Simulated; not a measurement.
**Ru: response to strain**

Aim: deform Ru (equal xx and yy strain of +2 %) and compute stress, forces and field gradients with LAPW, PAW and all-electron datasets made for the crystal.

Computed with an electronic-structure code (DFT PBE, scalar-relativistic, unless a step's input says otherwise).

### 1 Starting point

It takes space group P6_3/mmc (No. 194, hexagonal). The conventional cell has a = 2.706 Å, b = 2.706 Å, c = 4.282 Å, α = 90.00°, β = 90.00°, γ = 120.00°. Ru (site symmetry -6m2) has 12 Ru at 2.65 to 2.71 Å as nearest neighbours.

As a file:

```cif
data_structure
_symmetry_space_group_name_H-M 'P6_3/mmc'
_symmetry_Int_Tables_number 194
_cell_length_a 2.7058
_cell_length_b 2.7058
_cell_length_c 4.2819
_cell_angle_alpha 90.000
_cell_angle_beta 90.000
_cell_angle_gamma 120.000
_cell_volume 27.15
loop_
_atom_site_label
_atom_site_type_symbol
_atom_site_symmetry_multiplicity
_atom_site_Wyckoff_symbol
_atom_site_fract_x
_atom_site_fract_y
_atom_site_fract_z
_atom_site_occupancy
Ru1 Ru 2 c 0.33333 0.66667 0.25000 1
```

The file gives the conventional cell by its symmetry; the runs use the cell typed in the input.

Atoms are numbered in the order of the input: Ru1, Ru2.

### 2 The deformed structure

Space group P6_3/mmc before, P6_3/mmc after.

### 3 Full-potential LAPW

input.yaml reads:

```yaml
crystal:
  lattice:
    - [2.7599153209, 0.0, 0.0]
    - [-1.3799576604, 2.3901567802, 0.0]
    - [0.0, 0.0, 4.2819]
  atoms:
    - { symbol: Ru, position: [0.3333333333, 0.6666666667, 0.25] }
    - { symbol: Ru, position: [0.6666666667, 0.3333333333, 0.75] }
kpoints:
  mp_grid: { grid: [14, 14, 8] }
  band_path:
    path:
      - [0.0, 0.0, 0.0]
      - [0.5, 0.0, 0.0]
      - [0.3333333333, 0.3333333333, 0.0]
      - [0.0, 0.0, 0.0]
      - [0.0, 0.0, 0.5]
      - [0.5, 0.0, 0.5]
      - [0.3333333333, 0.3333333333, 0.5]
      - [0.0, 0.0, 0.5]
      - [0.5, 0.0, 0.5]
    npoints: 5
scf:
  occupations: { method: fermi_dirac, width: 0.03 }
hamiltonian:
  xc: pbe
  pseudopotentials: { kind: all_electron, lapw: { basis_error: 0.0005 } }
output:
  forces: true
  stress: true
  eigenvalues: true
```

Run with:

```bash
$ dft run input.yaml --threads 1 --pin off --max-ram 3072MiB --backend cpu --events-out ev --progress --plain --runs-dir out
```

Log, shortened:

```text
LAPW: plane waves up to 8.828 Å⁻¹, error target 5.0e-4 eV per atom; small_component_spin mean_spin; Ru in spheres of 1.334 Å, 32 of its electrons in bands, Dirac shells []
[...]
Pseudopotentials: kind: all_electron
Pseudopotential: Ru, LAPW, valence charge 32, Koelling and Harmon's equation, gaussian nucleus
Functional definition: PBE
[...]
Crystal: 2 atoms, lattice volume = 28.246 Å³
Basis set: ecut = 296.8957692598826 eV, 313 PW (Γ), exchange–correlation at level 2
Bands: 39, of which v1, the nominal top of the filled ones, is band 32 counted from 1 (31 counted from 0)
Symmetry: 24 space group operations
Space group: P63/mmc (ITA 194), of the structure as read, at distance tolerance 3.0e-5 Å
k-points: 120 of 1568
[...]
SCF iter   1: F=—  HF=-246591.601386 eV  |F-HF|=—  |Δ(HF+E_count)|=         —  Δρ=4.95e-2  dr2=3.56e-1  ethr=5.54e-4  ⟨swp⟩=2.7  Hψ=28725  notcnv=0
[...]
SCF iter   8: F=-246590.345027 eV  HF=-246590.345027 eV  |F-HF|=3.84e-8  |Δ(HF+E_count)|=   2.97e-7  Δρ=1.29e-5  dr2=5.33e-8  ethr=8.14e-10  ⟨swp⟩=2.0  Hψ=13593  notcnv=0
[...]
NSCF: frozen V_eff on 41 k-points
SCF converged after 8 iterations
Free energy (F): -246590.345027 eV
[...]
E sigma→0 (E₀):  -246590.341805 eV
Entropy (-TS):   -0.006444 eV (-3.222 meV/atom)
Fermi energy:    24.559867 eV
[...]
--- Forces (eV/Å), atoms counted from 1 ---
  atom   1  Ru    -0.00000000     0.00000000     0.00000000
  atom   2  Ru     0.00000000    -0.00000000    -0.00000000
[...]
--- Stress (GPa, compression-positive) ---
       -9.234657      -0.000000       0.000000
       -0.000000      -9.234657      -0.000000
        0.000000      -0.000000      -3.167697
  P = ⅓ Tr σ = -7.2123 GPa (-72.123 kbar)
--- Band table (eV; the first three rows and the last of 120) ---
[...]
```

Wall time 24 s (1 thread of Intel Xeon 6975P-C (Granite Rapids), shared host); peak memory 0.57 GiB.

Result: pressure -7.21 GPa; no gap.

### 4 PAW on the default files

input.yaml reads:

```yaml
crystal:
  lattice:
    - [2.7599153209, 0.0, 0.0]
    - [-1.3799576604, 2.3901567802, 0.0]
    - [0.0, 0.0, 4.2819]
  atoms:
    - { symbol: Ru, position: [0.3333333333, 0.6666666667, 0.25] }
    - { symbol: Ru, position: [0.6666666667, 0.3333333333, 0.75] }
kpoints:
  mp_grid: { grid: [14, 14, 8] }
scf:
  occupations: { method: fermi_dirac, width: 0.03 }
hamiltonian:
  xc: pbe
  pseudopotentials: { kind: paw }
output:
  forces: true
  stress: true
  eigenvalues: true
  efg: { contact_densities: true }
```

Run with:

```bash
$ dft run input.yaml --threads 1 --pin off --max-ram 3072MiB --backend cpu --events-out ev --progress --plain --runs-dir out
```

Log, shortened:

```text
Ru: output.efg is read without spin–orbit coupling, which moves field gradients at and beside such atoms by some per cent and up to a factor of two; PAW files take it under magnetization.noncollinear and magnetization.spin_orbit
[...]
Pseudopotentials: kind: paw
Pseudopotential: Ru, paw, valence charge 16, recommended cutoff 420 eV (normal)
Functional definition: PBE
[...]
Crystal: 2 atoms, lattice volume = 28.246 Å³
Basis set: ecut = 420 eV, 561 PW (Γ), exchange–correlation on 40×40×60 points (8 copies of the dense FFT grid, shifted against one another)
Bands: 20, of which v1, the nominal top of the filled ones, is band 16 counted from 1 (15 counted from 0)
Symmetry: 24 space group operations
Space group: P63/mmc (ITA 194), of the structure as read, at distance tolerance 3.0e-5 Å
k-points: 120 of 1568
[...]
  atom   2  Ru     0.00000000    -0.00000000     0.00000000
[...]
--- Stress (GPa, compression-positive) ---
       -9.185026      -0.000000       0.000000
       -0.000000      -9.185026       0.000000
        0.000000       0.000000      -3.095748
  P = ⅓ Tr σ = -7.1553 GPa (-71.553 kbar)
--- PAW observables at the nuclei: V_zz in 10²¹ V/m², potentials from the cell's mean, atoms counted from 1 ---
  atom   1  Ru V_zz =    -1.429606   η = 0.0000   by run symmetry: allowed
            electrostatic potential = -6804.250701 V   contact ρ = 719495.342282 e/Å³
  atom   2  Ru V_zz =    -1.429606   η = 0.0000   by run symmetry: allowed
            electrostatic potential = -6804.250701 V   contact ρ = 719495.342282 e/Å³
--- Band table (eV; the first three rows and the last of 120) ---
  k-point 0: bands = ["-50.6544", "-50.4668", "-21.1015", "-20.2744", "-20.2744", "-20.1072", "-20.1072", "-20.0521", "14.6570", "16.4936", "19.9426", "19.9426", "20.2975", "20.6251", "20.6251", "20.9497", "20.9497", "23.5190", "23.5190", "23.8815"]
[...]
```

Wall time 2.4 s (1 thread of Intel Xeon 6975P-C (Granite Rapids), shared host); peak memory 0.42 GiB.

This run gives: pressure -7.16 GPa; no gap; Vzz Ru1 -1.43 (η = 0.00) (10²¹ V/m²).

### 5 Datasets made for this crystal

input.yaml: that of step 4 with these lines changed.

```diff
@@ -14,3 +14,3 @@
   xc: pbe
-  pseudopotentials: { kind: paw }
+  pseudopotentials: { kind: all_electron, datasets: crystal }
 output:
```

Run with:

```bash
$ dft run input.yaml --threads 1 --pin off --max-ram 3072MiB --backend cpu --events-out ev --progress --plain --runs-dir out
```

Log, shortened:

```text
[...]
band count auto-derived: 13 (N_el = 16.0; filled up to band 8; 12 by the electrons, moments and atoms)
Ru: output.efg is read without spin–orbit coupling, which moves field gradients at and beside such atoms by some per cent and up to a factor of two; PAW files take it under magnetization.noncollinear and magnetization.spin_orbit
[...]
Pseudopotentials: kind: all_electron
Pseudopotential: Ru, paw, valence charge 16, recommended cutoff 320 eV (normal), Koelling and Harmon's equation, gaussian nucleus
Functional definition: PBE
[...]
Crystal: 2 atoms, lattice volume = 28.246 Å³
Basis set: ecut = 320 eV, 367 PW (Γ), exchange–correlation on 36×36×50 points (8 copies of the dense FFT grid, shifted against one another)
Bands: 13, of which v1, the nominal top of the filled ones, is band 8 counted from 1 (7 counted from 0)
Symmetry: 24 space group operations
[...]
  atom   1  Ru     0.00000000     0.00000000    -0.00000000
  atom   2  Ru    -0.00000000    -0.00000000     0.00000000
[...]
--- Stress (GPa, compression-positive) ---
       -9.234490      -0.000000       0.000000
       -0.000000      -9.234490      -0.000000
        0.000000      -0.000000      -3.167600
  P = ⅓ Tr σ = -7.2122 GPa (-72.122 kbar)
  It holds what live shells' own plane waves past their cutoff add
--- PAW observables at the nuclei: V_zz in 10²¹ V/m², potentials from the cell's mean, atoms counted from 1 ---
  atom   1  Ru V_zz =    -1.591511   η = 0.0000   by run symmetry: allowed
            electrostatic potential = -6804.441782 V   contact ρ = 719530.574339 e/Å³
  atom   2  Ru V_zz =    -1.591511   η = 0.0000   by run symmetry: allowed
            electrostatic potential = -6804.441782 V   contact ρ = 719530.574339 e/Å³
--- Band table (eV; the first three rows and the last of 120) ---
  k-point 0: bands = ["16.8099", "18.6481", "22.0980", "22.0980", "22.4536", "22.7804", "22.7804", "23.1054", "23.1054", "25.6742", "25.6742"]
[...]
```

Run time: 6.8 s. Hardware: 1 thread of Intel Xeon 6975P-C (Granite Rapids), shared host; peak memory 0.55 GiB.

In short: pressure -7.21 GPa; no gap; Vzz Ru1 -1.59 (η = 0.00) (10²¹ V/m²).

### 6 Stress and forces compared

Stress (GPa, compression positive):

| method | xx | yy | zz | yz | xz | xy |
| --- | --- | --- | --- | --- | --- | --- |
| LAPW | -9.23 | -9.23 | -3.17 | 0.00 | 0.00 | 0.00 |
| PAW | -9.19 | -9.19 | -3.10 | 0.00 | 0.00 | 0.00 |
| crystal datasets | -9.23 | -9.23 | -3.17 | 0.00 | 0.00 | 0.00 |

| method | pressure (GPa) | Vzz Ru1 (10²¹ V/m²) | SCF cycles, all passes |
| --- | --- | --- | --- |
| LAPW | -7.21 | – | 8 |
| PAW | -7.16 | -1.43 | 6 |
| crystal datasets | -7.21 | -1.59 | 8 |

### 7 Outcome

| quantity | value |
| --- | --- |
| pressure | LAPW -7.21, PAW -7.16, crystal datasets -7.21 GPa |
| largest shear or deviatoric stress (LAPW) | 4.04 GPa |

In words: The largest part of the stress beyond the pressure is 4.04 GPa in size, in the zz component; the atoms are carried along and not relaxed. No run of the undeformed cell stands beside it, so the pressure holds what the given cell had before the change. PAW: stress within 0.07 GPa of LAPW. Crystal datasets: stress within 0.01 GPa of LAPW.
